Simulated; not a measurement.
# CoPtO2 (R-3m): equation of state, part 2 of 4

How stiff is CoPtO2 (R-3m)? Energies and pressures are computed at volumes on both sides of the relaxed cell and fitted.

DFT PBE+U (U_eff = 3.3 eV on Co 3d), scalar-relativistic, plane waves, PAW.

### Step 3. Scaling the volume by 1.020

Contents of input.yaml:

```yaml
crystal:
  lattice:
    - [1.4323682303, 0.8269781834, 5.9914977396]
    - [-1.4323682303, 0.8269781834, 5.9914977396]
    - [0.0, -1.6539563667, 5.9914977396]
  atoms:
    - { symbol: Co, position: [0.5, 0.5, 0.5], spin: 0.05 }
    - { symbol: Pt, position: [0.0, 0.0, 0.0], spin: 0.05 }
    - { symbol: O, position: [0.8878292146, 0.8878292146, 0.8878292146] }
    - { symbol: O, position: [0.1121707854, 0.1121707854, 0.1121707854] }
basis:
  ecutwfc: 300
  ecutrho_ratio: 4
kpoints:
  mp_grid: { grid: [8, 8, 8] }
hamiltonian:
  xc: pbe
  hubbard:
    sites:
      - { species: Co, l: d, u_eff: 3.3, starting_ns: start.occupation_matrices }
    ns_hold: { iters: 6 }
scf:
  occupations: { method: gaussian, width: 0.05 }
  lower_state_search: "off"
output:
  forces: true
  stress: true
  eigenvalues: true
  populations: true
magnetization:
  spin_polarized: true
relax:
  f_tol: 0.01
  max_steps: 40
  cell: { stress_tol: 0.1, fix: [volume] }
```

The open shells start from the occupation matrices of the run at the neighbouring geometry (file start.occupation_matrices).

Started as:

```sh
dft run input.yaml --threads 2 --pin off --max-ram 5120MiB --backend cpu --events-out ev --progress --plain --runs-dir out
```

The program printed:

```text
Warning: basis.ecutwfc = 300 eV is below the records' recommended 420 eV, and the density's cutoff is lower with it unless basis.ecutrho_ratio is high enough to keep the records' density cutoff: compare with a run at a higher cutoff
Warning: basis.ecutrho_ratio = 4 (ecutrho = 1200 eV) is below the records' recommended 1680 eV
Warning: RAYON_NUM_THREADS=2 ignored (pool sized by the plan → 2); use --threads N
basis.fft_grid_basis auto: the FFT boxes are laid along the combinations [[1, 0, -1], [0, 1, -1], [0, 0, 1]] of the cell's own vectors, 2.865, 2.865 and 6.216 Å long. The dense box has 18×18×36 points. Along the cell's own vectors, as sized, it would have 36×36×36, 4.00 times as many. Of the 12 symmetry operations that the crystal satisfies within crystal.symmetry.tolerance (time reversal apart; of a slab, those that keep its plane) the dense box along the cell's own vectors carries 12, and the one as laid loses 8 of those. basis.fft_grid_basis: typed keeps the cell's own vectors: state it where this run's energies or levels are differenced outside the engine with another run's, or held beside a run that keeps those vectors.
Co: projections on atomic orbitals take those of the free atom [Ne] 3s2 3p6 3d7 4s2, of charge +0.00 (hamiltonian.pseudopotentials.projection_atoms); the dataset's partial waves leave at most 1.4e-6 of an orbital's norm unspanned inside its sphere
Pt: projections on atomic orbitals take those of the free atom [Kr 4d10 4f14] 5s2 5p6 5d9 6s1, of charge +0.00 (hamiltonian.pseudopotentials.projection_atoms); the dataset's partial waves leave at most 9.1e-5 of an orbital's norm unspanned inside its sphere
O: projections on atomic orbitals take those of the free atom [He] 2s2 2p4, of charge +0.00 (hamiltonian.pseudopotentials.projection_atoms); the dataset's partial waves leave at most 1.9e-8 of an orbital's norm unspanned inside its sphere
hamiltonian.hubbard.sites[].starting_ns: atoms 0 take their starting occupation matrices from start.occupation_matrices, whose run converged (SHA-256 )
Engine: dft, aarch64-unknown-linux-gnu
Pseudopotentials: kind: paw
Pseudopotential: Co, paw, valence charge 17, recommended cutoff 420 eV (normal), Co.paw
Pseudopotential: Pt, paw, valence charge 18, recommended cutoff 420 eV (normal), Pt.paw
Pseudopotential: O, paw, valence charge 6, recommended cutoff 420 eV (normal), O.paw
Functional definition: PBE
  parameter kappa = 0.804
  parameter beta = 0.06672455060314922
  exchange = pbe_x(kappa = kappa, mu = beta*pi^2/3)
  correlation = pbe_c(beta = beta)
Crystal: 4 atoms, lattice volume = 42.583 Å³
Basis set: ecut = 300 eV, 491 PW (Γ), FFT grids on a1−a3, a2−a3, a3, exchange–correlation on 36×36×72 points (8 copies of the dense FFT grid, shifted against one another)
Bands: 29, of which v1, the nominal top of the filled ones, is band 24 counted from 1 (23 counted from 0)
Symmetry: 12 space group operations
Space group: R-3m (ITA 166), of the structure as read, at distance tolerance 3.5e-5 Å
Magnetic group: BNS 166.97 (UNI 1327), of the structure as read, at distance tolerance 3.5e-5 Å
k-points: 65 of 512
Non-local potential: Co, projectors of the file, l = 0: 3, l = 1: 2, l = 2: 3, l = 3: 1
Non-local potential: Pt, projectors of the file, l = 0: 3, l = 1: 2, l = 2: 2, l = 3: 1
Non-local potential: O, projectors of the file, l = 0: 2, l = 1: 2, l = 2: 1
PAW form: soft (Blöchl's): semilocal exchange-correlation on the pseudo side does not see the compensation charge
PAW one-centre angular grid: Co, 590 points (default); XC on 64 Gauss nodes
PAW one-centre angular grid: Pt, 590 points (default); XC on 64 Gauss nodes
PAW one-centre angular grid: O, 110 points (default); XC on 64 Gauss nodes
Initial density: superposition of atomic densities (chi_scale 0.1, normalization cell, long waves kept (reshape's long-wave potential 0.28 eV rms))
Starting moments: Σ|m| = 0.1 μB on 2 of 4 sites
Initial wavefunctions: pseudopotential atomic-orbital guess
Functional: x = pbe(κ = 0.804, μ = 0.2195149727645171), c = pbe(β = 0.06672455060314922)
SCF iter   1: F=—  HF=-18783.970333 eV  |F-HF|=—  |Δ(HF+E_count)|=         —  Δρ=2.07e-1 (↑2.03e-1 ↓2.07e-1)  dr2=8.51e1  dr2_m=3.67e-3  M=0.021 μB ∫|m|=0.022 μB  β_m=0.30  ethr=3.10e-3  ⟨swp⟩=5.1  Hψ=12920  notcnv=0
preconditioner: auto → Kerker (q_TF=auto, 2.774 Å⁻¹)  [metal: Δε(μ)=0.017 eV  Ē_g=11.007 eV  σ=0.050 eV  W_gap=0.19  n_scr=16 (ndim 8)  ℏωp=31.7 eV  f_vac=0.000  D(μ)=1.79/eV (n_scr^D=16)]
spin=Collinear: Kerker preconditioning applied to the charge; magnetization (m = ρ↑ − ρ↓) channel mixes plain (no charge-response kernel on spin).
SCF iter   2: F=—  HF=-18780.497999 eV  |F-HF|=—  |Δ(HF+E_count)|=    3.47e0  Δρ=1.10e-1 (↑1.10e-1 ↓1.09e-1)  dr2=9.65e0  dr2_m=1.07e-3  M=0.029 μB ∫|m|=0.031 μB  β_m=0.30  ethr=3.10e-3  ⟨swp⟩=3.0  Hψ=9066  notcnv=0  defer=143
SCF iter   3: F=—  HF=-18779.279424 eV  |F-HF|=—  |Δ(HF+E_count)|=    1.22e0  Δρ=4.72e-2 (↑4.72e-2 ↓4.55e-2)  dr2=9.67e-1  dr2_m=1.75e-3  M=0.015 μB ∫|m|=0.021 μB  β_m=0.30  ethr=3.10e-3  ⟨swp⟩=2.0  Hψ=8195  notcnv=0  defer=162
SCF iter   4: F=—  HF=-18779.080472 eV  |F-HF|=—  |Δ(HF+E_count)|=   1.99e-1  Δρ=1.90e-2 (↑1.74e-2 ↓1.90e-2)  dr2=4.07e-1  dr2_m=9.15e-4  M=0.016 μB ∫|m|=0.022 μB  β_m=0.30  ethr=2.06e-3  ⟨swp⟩=2.0  Hψ=7601  notcnv=0  defer=166
SCF iter   5: F=—  HF=-18779.041820 eV  |F-HF|=—  |Δ(HF+E_count)|=   3.87e-2  Δρ=9.04e-3 (↑9.04e-3 ↓8.08e-3)  dr2=1.02e-1  dr2_m=5.12e-4  M=0.016 μB ∫|m|=0.020 μB  β_m=0.30  ethr=8.66e-4  ⟨swp⟩=2.2  Hψ=5047  notcnv=0  defer=166
SCF iter   6: F=—  HF=-18779.039740 eV  |F-HF|=—  |Δ(HF+E_count)|=   2.08e-3  Δρ=9.77e-3 (↑8.46e-3 ↓9.77e-3)  dr2=7.89e-2  dr2_m=2.80e-4  M=0.015 μB ∫|m|=0.019 μB  β_m=0.30  ethr=2.17e-4  ⟨swp⟩=2.1  Hψ=6816  notcnv=0  defer=166
SCF iter   7: F=—  HF=-18779.031208 eV  |F-HF|=—  |Δ(HF+E_count)|=   8.53e-3  Δρ=4.31e-3 (↑4.31e-3 ↓3.41e-3)  dr2=3.62e-2  dr2_m=1.61e-4  M=0.015 μB ∫|m|=0.018 μB  β_m=0.30  ethr=1.68e-4  ⟨swp⟩=2.0  Hψ=6758  notcnv=0  defer=166
Mixer restart at iter 7: flushing history
spin-set hold released at iteration 7 (site moments contracting): the magnetisation degrees of freedom join the quasi-Newton model from the next iteration; the mixer history was flushed
SCF iter   8: F=—  HF=-18779.028525 eV  |F-HF|=—  |Δ(HF+E_count)|=         —  Δρ=2.04e-3 (↑1.96e-3 ↓2.04e-3)  dr2=1.22e-2  dr2_m=8.82e-5  M=0.015 μB ∫|m|=0.017 μB  β_m=0.30  ethr=7.70e-5  ⟨swp⟩=2.0  Hψ=4428  notcnv=0  defer=166
SCF iter   9: F=—  HF=-18779.028079 eV  |F-HF|=—  |Δ(HF+E_count)|=   4.47e-4  Δρ=1.45e-3 (↑1.41e-3 ↓1.45e-3)  dr2=7.90e-3  dr2_m=4.91e-5  M=0.015 μB ∫|m|=0.017 μB  β_m=0.65  ethr=2.60e-5  ⟨swp⟩=1.0  Hψ=3937  notcnv=0  defer=166
SCF iter  10: F=—  HF=-18779.027566 eV  |F-HF|=—  |Δ(HF+E_count)|=   5.13e-4  Δρ=9.31e-4 (↑8.48e-4 ↓9.31e-4)  dr2=2.05e-3  dr2_m=1.01e-6  M=0.014 μB ∫|m|=0.015 μB  β_m=0.71  ethr=1.68e-5  ⟨swp⟩=1.1  Hψ=3711  notcnv=0  defer=166
SCF iter  11: F=—  HF=-18779.027423 eV  |F-HF|=—  |Δ(HF+E_count)|=   1.42e-4  Δρ=1.29e-3 (↑1.24e-3 ↓1.29e-3)  dr2=2.18e-3  dr2_m=7.15e-7  M=0.014 μB ∫|m|=0.015 μB  β_m=0.54  ethr=4.37e-6  ⟨swp⟩=2.1  Hψ=5757  notcnv=0  defer=166
SCF iter  12: F=—  HF=-18779.027181 eV  |F-HF|=—  |Δ(HF+E_count)|=   2.42e-4  Δρ=2.37e-4 (↑2.15e-4 ↓2.37e-4)  dr2=7.93e-5  dr2_m=1.54e-6  M=0.014 μB ∫|m|=0.015 μB  β_m=0.77  ethr=4.37e-6  ⟨swp⟩=1.8  Hψ=3787  notcnv=0  defer=166
SCF iter  13: F=—  HF=-18779.027179 eV  |F-HF|=—  |Δ(HF+E_count)|=   2.38e-6  Δρ=1.58e-4 (↑1.58e-4 ↓1.58e-4)  dr2=4.75e-5  dr2_m=7.78e-9  M=0.014 μB ∫|m|=0.015 μB  β_m=0.86  ethr=1.69e-7  ⟨swp⟩=2.1  Hψ=5426  notcnv=0  defer=166
SCF iter  14: F=—  HF=-18779.027175 eV  |F-HF|=—  |Δ(HF+E_count)|=   3.98e-6  Δρ=4.16e-5 (↑4.02e-5 ↓4.16e-5)  dr2=2.07e-6  dr2_m=5.81e-9  M=0.014 μB ∫|m|=0.015 μB  β_m=0.93  ethr=1.01e-7  ⟨swp⟩=1.7  Hψ=3725  notcnv=0  defer=166
SCF iter  15: F=—  HF=-18779.027175 eV  |F-HF|=—  |Δ(HF+E_count)|=   5.62e-7  Δρ=3.94e-5 (↑3.82e-5 ↓3.94e-5)  dr2=1.71e-6  dr2_m=4.89e-9  M=0.013 μB ∫|m|=0.015 μB  β_m=0.96  ethr=4.41e-9  ⟨swp⟩=2.3  Hψ=5070  notcnv=0  defer=166
iter 16 did not close the SCF: its close was put off for a magnetic moment that had not settled (scf_convergence_deferred on its scf_iter line)
SCF iter  16: F=-18779.027175 eV  HF=-18779.027175 eV  |F-HF|=5.27e-8  |Δ(HF+E_count)|=   1.69e-7  Δρ=8.06e-6 (↑7.97e-6 ↓8.06e-6)  dr2=6.95e-8  dr2_m=4.21e-9  M=0.013 μB ∫|m|=0.015 μB  β_m=0.98  ethr=2.13e-10  ⟨swp⟩=8.1  Hψ=15998  notcnv=0
iter 17 did not close the SCF: its close was put off for a magnetic moment that had not settled (scf_convergence_deferred on its scf_iter line)
SCF iter  17: F=-18779.027175 eV  HF=-18779.027175 eV  |F-HF|=6.18e-10  |Δ(HF+E_count)|=  5.82e-11  Δρ=3.50e-6 (↑3.47e-6 ↓3.50e-6)  dr2=2.71e-9  dr2_m=3.89e-9  M=0.013 μB ∫|m|=0.015 μB  β_m=0.99  ethr=1.48e-10  ⟨swp⟩=2.0  Hψ=11280  notcnv=0
iter 18 did not close the SCF: its close was put off for a magnetic moment that had not settled (scf_convergence_deferred on its scf_iter line)
SCF iter  18: F=-18779.027175 eV  HF=-18779.027175 eV  |F-HF|=5.60e-10  |Δ(HF+E_count)|=   8.07e-9  Δρ=3.46e-6 (↑3.46e-6 ↓2.91e-6)  dr2=2.14e-9  dr2_m=3.44e-9  M=0.013 μB ∫|m|=0.014 μB  β_m=1.00  ethr=5.76e-12  ⟨swp⟩=1.0  Hψ=10702  notcnv=0
iter 19 did not close the SCF: its close was put off for a magnetic moment that had not settled (scf_convergence_deferred on its scf_iter line)
SCF iter  19: F=-18779.027175 eV  HF=-18779.027175 eV  |F-HF|=1.07e-9  |Δ(HF+E_count)|=   7.06e-9  Δρ=2.95e-6 (↑2.70e-6 ↓2.95e-6)  dr2=3.85e-10  dr2_m=3.04e-9  M=0.013 μB ∫|m|=0.014 μB  β_m=1.00  ethr=4.55e-12  ⟨swp⟩=1.0  Hψ=10960  notcnv=0
iter 20 did not close the SCF: its close was put off for a magnetic moment that had not settled (scf_convergence_deferred on its scf_iter line)
SCF iter  20: F=-18779.027175 eV  HF=-18779.027175 eV  |F-HF|=7.75e-10  |Δ(HF+E_count)|=   1.92e-8  Δρ=2.40e-6 (↑2.30e-6 ↓2.40e-6)  dr2=1.08e-10  dr2_m=2.11e-9  M=0.012 μB ∫|m|=0.013 μB  β_m=1.00  ethr=1.00e-12  ⟨swp⟩=1.0  Hψ=12266  notcnv=0
iter 21 did not close the SCF: its close was put off for a magnetic moment that had not settled (scf_convergence_deferred on its scf_iter line)
SCF iter  21: F=-18779.027175 eV  HF=-18779.027175 eV  |F-HF|=3.24e-10  |Δ(HF+E_count)|=   4.02e-8  Δρ=1.66e-6 (↑1.17e-6 ↓1.66e-6)  dr2=2.38e-10  dr2_m=7.30e-10  M=0.010 μB ∫|m|=0.011 μB  β_m=1.00  ethr=1.00e-12  ⟨swp⟩=1.6  Hψ=15733  notcnv=0
iter 22 did not close the SCF: its close was put off for a magnetic moment that had not settled (scf_convergence_deferred on its scf_iter line)
SCF iter  22: F=-18779.027175 eV  HF=-18779.027175 eV  |F-HF|=2.98e-10  |Δ(HF+E_count)|=   9.27e-9  Δρ=1.08e-6 (↑1.02e-6 ↓1.08e-6)  dr2=7.95e-11  dr2_m=4.16e-10  M=0.009 μB ∫|m|=0.010 μB  β_m=1.00  ethr=1.00e-12  ⟨swp⟩=1.0  Hψ=13366  notcnv=0
iter 23 did not close the SCF: its close was put off for a magnetic moment that had not settled (scf_convergence_deferred on its scf_iter line)
SCF iter  23: F=-18779.027175 eV  HF=-18779.027175 eV  |F-HF|=3.27e-11  |Δ(HF+E_count)|=   8.42e-9  Δρ=5.24e-7 (↑5.24e-7 ↓3.99e-7)  dr2=8.99e-11  dr2_m=5.22e-11  M=0.007 μB ∫|m|=0.008 μB  β_m=1.00  ethr=1.00e-12  ⟨swp⟩=1.8  Hψ=16060  notcnv=0
SCF iter  24: F=-18779.027175 eV  HF=-18779.027175 eV  |F-HF|=1.09e-11  |Δ(HF+E_count)|=  3.46e-10  Δρ=3.03e-7 (↑3.03e-7 ↓1.85e-7)  dr2=1.71e-11  dr2_m=1.83e-11  M=0.007 μB ∫|m|=0.008 μB  ethr=1.00e-12  ⟨swp⟩=1.1  Hψ=12154  notcnv=0
SCF 1 converged in 24 iterations: F = -18779.027175 eV  dr2 = 1.71e-11
relax step   1: F+E_penalty+E_count = -18779.02717505 eV  Δ(F+E_penalty+E_count) = +0.000e0 eV  max|allowed force component| = 1.334e-2 eV/Å  Δτ_max = 0.0000 Å  P = -4.709 GPa  Ω = 42.583 Å³  fix = [volume]  reactions: volume -4.709 GPa  (24 SCF iters, dr2 threshold 1.00e-7 eV, accepted)
[... from here on, the SCF cycles and remarks between the steps are left out ...]
relax step   2: F+E_penalty+E_count = -18779.02724508 eV  Δ(F+E_penalty+E_count) = -7.003e-5 eV  max|allowed force component| = 9.535e-3 eV/Å  Δτ_max = 0.0010 Å  P = -4.600 GPa  Ω = 42.583 Å³  energy of the carried Pulay correction = +7.776e-15 eV  fix = [volume]  reactions: volume -4.600 GPa  (12 SCF iters, dr2 threshold 4.00e-7 eV, accepted)
relax step   3: F+E_penalty+E_count = -18779.02726492 eV  Δ(F+E_penalty+E_count) = -1.984e-5 eV  max|allowed force component| = 7.366e-3 eV/Å  Δτ_max = 0.0002 Å  P = -4.632 GPa  Ω = 42.583 Å³  energy of the carried Pulay correction = +4.238e-13 eV  fix = [volume]  reactions: volume -4.632 GPa  (9 SCF iters, dr2 threshold 2.11e-7 eV, accepted)
relax step   4: F+E_penalty+E_count = -18779.02430446 eV  Δ(F+E_penalty+E_count) = +2.960e-3 eV  max|allowed force component| = 2.375e-3 eV/Å  Δτ_max = 0.0000 Å  P = -4.635 GPa  Ω = 42.583 Å³  fix = [volume]  reactions: volume -4.635 GPa  stress off target by 7.70e-1 GPa on what of the cell is left free  SCF on the basis re-selected at this cell (its energy is not comparable with the rows above)  (14 SCF iters)
relax step   5: F+E_penalty+E_count = -18779.02413830 eV  Δ(F+E_penalty+E_count) = +1.662e-4 eV  max|allowed force component| = 5.312e-2 eV/Å  Δτ_max = 0.0029 Å  P = -4.498 GPa  Ω = 42.583 Å³  energy of the carried Pulay correction = -2.323e-4 eV  fix = [volume]  reactions: volume -4.498 GPa  (12 SCF iters, dr2 threshold 4.00e-7 eV, accepted)
relax step   6: F+E_penalty+E_count = -18779.02425055 eV  Δ(F+E_penalty+E_count) = -1.122e-4 eV  max|allowed force component| = 7.406e-5 eV/Å  Δτ_max = 0.0020 Å  P = -4.528 GPa  Ω = 42.583 Å³  energy of the carried Pulay correction = -2.260e-4 eV  fix = [volume]  reactions: volume -4.528 GPa  (12 SCF iters, dr2 threshold 1.76e-7 eV, accepted)
relax step   7: F+E_penalty+E_count = -18779.02630203 eV  Δ(F+E_penalty+E_count) = -2.051e-3 eV  max|allowed force component| = 1.796e-3 eV/Å  Δτ_max = 0.0000 Å  P = -4.559 GPa  Ω = 42.583 Å³  fix = [volume]  reactions: volume -4.559 GPa  stress off target by 3.40e-1 GPa on what of the cell is left free  SCF on the basis re-selected at this cell (its energy is not comparable with the rows above)  (17 SCF iters)
relax step   8: F+E_penalty+E_count = -18779.02622919 eV  Δ(F+E_penalty+E_count) = +7.285e-5 eV  max|allowed force component| = 6.129e-5 eV/Å  Δτ_max = 0.0003 Å  P = -4.514 GPa  Ω = 42.583 Å³  energy of the carried Pulay correction = -1.043e-4 eV  fix = [volume]  reactions: volume -4.514 GPa  (9 SCF iters, dr2 threshold 2.89e-7 eV, accepted)
relax step   9: F+E_penalty+E_count = -18779.02614025 eV  Δ(F+E_penalty+E_count) = +8.894e-5 eV  max|allowed force component| = 1.133e-3 eV/Å  Δτ_max = 0.0000 Å  P = -4.532 GPa  Ω = 42.583 Å³  fix = [volume]  reactions: volume -4.532 GPa  stress off target by 1.36e-1 GPa on what of the cell is left free  SCF on the basis re-selected at this cell (its energy is not comparable with the rows above)  (12 SCF iters)
relax step  10: F+E_penalty+E_count = -18779.02610740 eV  Δ(F+E_penalty+E_count) = +3.285e-5 eV  max|allowed force component| = 1.765e-5 eV/Å  Δτ_max = 0.0001 Å  P = -4.515 GPa  Ω = 42.583 Å³  energy of the carried Pulay correction = -3.781e-5 eV  fix = [volume]  reactions: volume -4.515 GPa  (9 SCF iters, dr2 threshold 4.64e-8 eV, accepted)
relax step  11: F+E_penalty+E_count = -18779.02671818 eV  Δ(F+E_penalty+E_count) = -6.108e-4 eV  max|allowed force component| = 1.456e-4 eV/Å  Δτ_max = 0.0000 Å  P = -4.519 GPa  Ω = 42.583 Å³  fix = [volume]  reactions: volume -4.519 GPa  stress off target by 6.46e-2 GPa on what of the cell is left free  SCF on the basis re-selected at this cell (its energy is not comparable with the rows above)  (13 SCF iters)
basis re-selected at this cell: Δ(F+E_penalty+E_count) = -6.108e-4 eV, ΔP = -0.004 GPa vs the last step (what re-selecting the basis moved, of the pressure what is left beyond the Pulay correction that the steps carried, after the strain that the cell walked since its last selection, with what the two solves' SCF thresholds leave and, on support functions, any second-order correction that the steps lacked; it is no measure of the basis error at this ecutwfc). This SCF's stress stands 6.46e-2 GPa from its target on what of the cell is left free (relax.cell.stress_tol is 1.00e-1 GPa) and its largest allowed force component is 1.46e-4 eV/Å (relax.f_tol is 1.00e-2 eV/Å): within both
SCF converged after 13 iterations
Magnetization: 0.0077 μB (23.5039 up, 23.4961 down)
Absolute magnetization: 0.0085 μB (∫|ρ↑−ρ↓|, with the PAW one-centre terms)
Spin contamination: 0.0000 ħ² per cell (⟨S²⟩ above its minimum at these occupations)
Per-site moments (μB) at R_I (Å): [(-0.00034706366459199146, 0.7927116105820079), (0.00542310129024094, 0.8304425522496105), (0.00016532361831282609, 0.7927116105820079), (0.00016532361831287146, 0.7927116105820087)]
Free energy (F): -18779.026718 eV
Harris-Foulkes:  -18779.026718 eV  (|F-HF|=3.64e-12)
Internal energy: -18779.023738 eV  (E = F + TS)
E sigma→0 (E₀):  -18779.025228 eV
Entropy (-TS):   -0.002980 eV (-0.745 meV/atom)
Fermi energy:    15.283344 eV
--- Per-component energies (eV) ---
  E_band       = -521.426666
  E_kinetic    = 1443.292574
  E_local      = -5795.204924  (includes V_loc(G=0)·N_el)
  E_nonlocal   = 759.315149
  E_hartree    = 2321.046740
  E_xc         = -566.986919
  E_vxc        = -694.557876  (∫ρ·V_xc dr)
  E_hubbard    = 1.640247  (on-site DFT+U / exact-exchange correction)
  E_vhub       = -8.932409  (the Hubbard potential's part of the band-sum identity)
  E_paw        = -11293.495308  (= ΣΔE_a)
  E_vpaw       = -867.458085  (= ΣTr[D̂ρ^β])
  E_aug_tail   = 0.025323  (compensation charges beyond the density's cutoff)
  E_ewald      = -5648.656619
  E_smearing   = -0.002980  (= −TS)
  E_closure    = -0.000000  (closes the sum)
  Σ components = -18779.026718   (vs F -18779.026718, Δ=0.00e0)
--- Specified on-site occupations, and those of the state reported ---
  electrons in the specified blocks: 7.4060 specified, 7.4018 found
  site 0 (l=d) ↓: largest change of an orbital's occupation 0.0022; electrons 3.7033 specified, 3.7011 found; spectral distance 0.0022
  site 0 (l=d) ↑: largest change of an orbital's occupation 0.0021; electrons 3.7027 specified, 3.7007 found; spectral distance 0.0021
--- Forces (eV/Å), atoms counted from 1 ---
  atom   1  Co     0.00000000     0.00000000    -0.00000000
  atom   2  Pt     0.00000000     0.00000000    -0.00000000
  atom   3  O      0.00000000    -0.00000000    -0.00014564
  atom   4  O      0.00000000     0.00000000     0.00014564
  max |Σ_I F_I| component: 5.42e-20 eV/Å
--- Stress (GPa, compression-positive) ---
       -4.486268       0.000000      -0.000000
        0.000000      -4.486268      -0.000000
       -0.000000      -0.000000      -4.583182
  P = ⅓ Tr σ = -4.5186 GPa (-45.186 kbar)
--- Band table (eV; the first three rows and the last of 130) ---
  k-point 0 ↑: bands = ["-83.0845", "-80.2332", "-43.5488", "-43.5488", "-43.4818", "-37.6210", "-36.9451", "-36.9451", "-5.6095", "-3.7895", "6.2092", "8.9216", "9.4008", "9.4008", "11.3495", "12.3247", "12.3247", "12.5603", "12.5603", "12.6485", "12.6485", "12.7613", "14.0728", "14.0728", "17.5365", "17.5365", "18.2653", "21.1775", "24.3838"]
[... 3 lines left out ...]
Occupation matrices written to <dir>
--- Relaxed structure (7 steps of the walk, 7 accepted, 4 SCFs on fresh bases) ---
  F+E_penalty+E_count = -18779.02671818 eV   max|allowed force component| = 1.456e-4 eV/Å   (the final SCF, on the basis selected at the relaxed cell)
  cell:  # Å, volume = 42.5829 Å³
    - [1.4341976032266017, 0.8280343723106182, 5.976222726974448]
    - [-1.4341976032266017, 0.8280343723106182, 5.976222726974448]
    - [3.286080305498483e-33, -1.6560687445713649, 5.976222726981358]
  atoms:
    - { symbol: Co, position: [0.5, 0.5, 0.5] }
    - { symbol: Pt, position: [7.539866070425975e-22, 7.539866070424542e-22, 7.539866071621986e-22] }
    - { symbol: O, position: [0.8877108971094133, 0.8877108971094133, 0.8877108971094133] }
    - { symbol: O, position: [0.11228910289058651, 0.11228910289058651, 0.11228910289058652] }
--- Löwdin populations: 4 sites ---
  site symbol       q [e]    m [muB]
     0     Co     15.9301    -0.0004
     1     Pt     17.5351     0.0077
     2      O      6.6771     0.0002
     3      O      6.6771     0.0002
  spilling = 0.003842 (of n_electrons = 47.000000)
```

Wall time 60 s (2 threads of Arm Neoverse V2, shared host); peak memory 0.42 GiB.

The steps of the relaxation:

| step | energy from step 1 (meV/atom) | largest force component (eV/Å) | pressure (GPa) | volume (Å³/atom) |
| --- | --- | --- | --- | --- |
| 1 | 0.0 | 0.013 | -4.71 | 10.646 |
| 2 | 0.0 | 0.010 | -4.60 | 10.646 |
| 3 | 0.0 | 0.007 | -4.63 | 10.646 |
| 4 | 0.7 | 0.002 | -4.64 | 10.646 |
| 5 | 0.8 | 0.053 | -4.50 | 10.646 |
| 6 | 0.7 | 0.000 | -4.53 | 10.646 |
| 7 | 0.2 | 0.002 | -4.56 | 10.646 |
| 8 | 0.2 | 0.000 | -4.51 | 10.646 |
| 9 | 0.3 | 0.001 | -4.53 | 10.646 |
| 10 | 0.3 | 0.000 | -4.51 | 10.646 |
| 11 | 0.1 | 0.000 | -4.52 | 10.646 |

Step 1 is the start. Steps 4, 7, 9 repeat a cell on a basis chosen anew, so the energy can jump there without a move. Step 11 repeats the geometry before it on a plane-wave basis chosen anew for the final cell, which shifts the energy by -0.2 meV/atom.

Result: volume 10.646 Å³/atom, pressure -4.52 GPa, a metal on this mesh, no moment left.

[end of part 2 of 4]
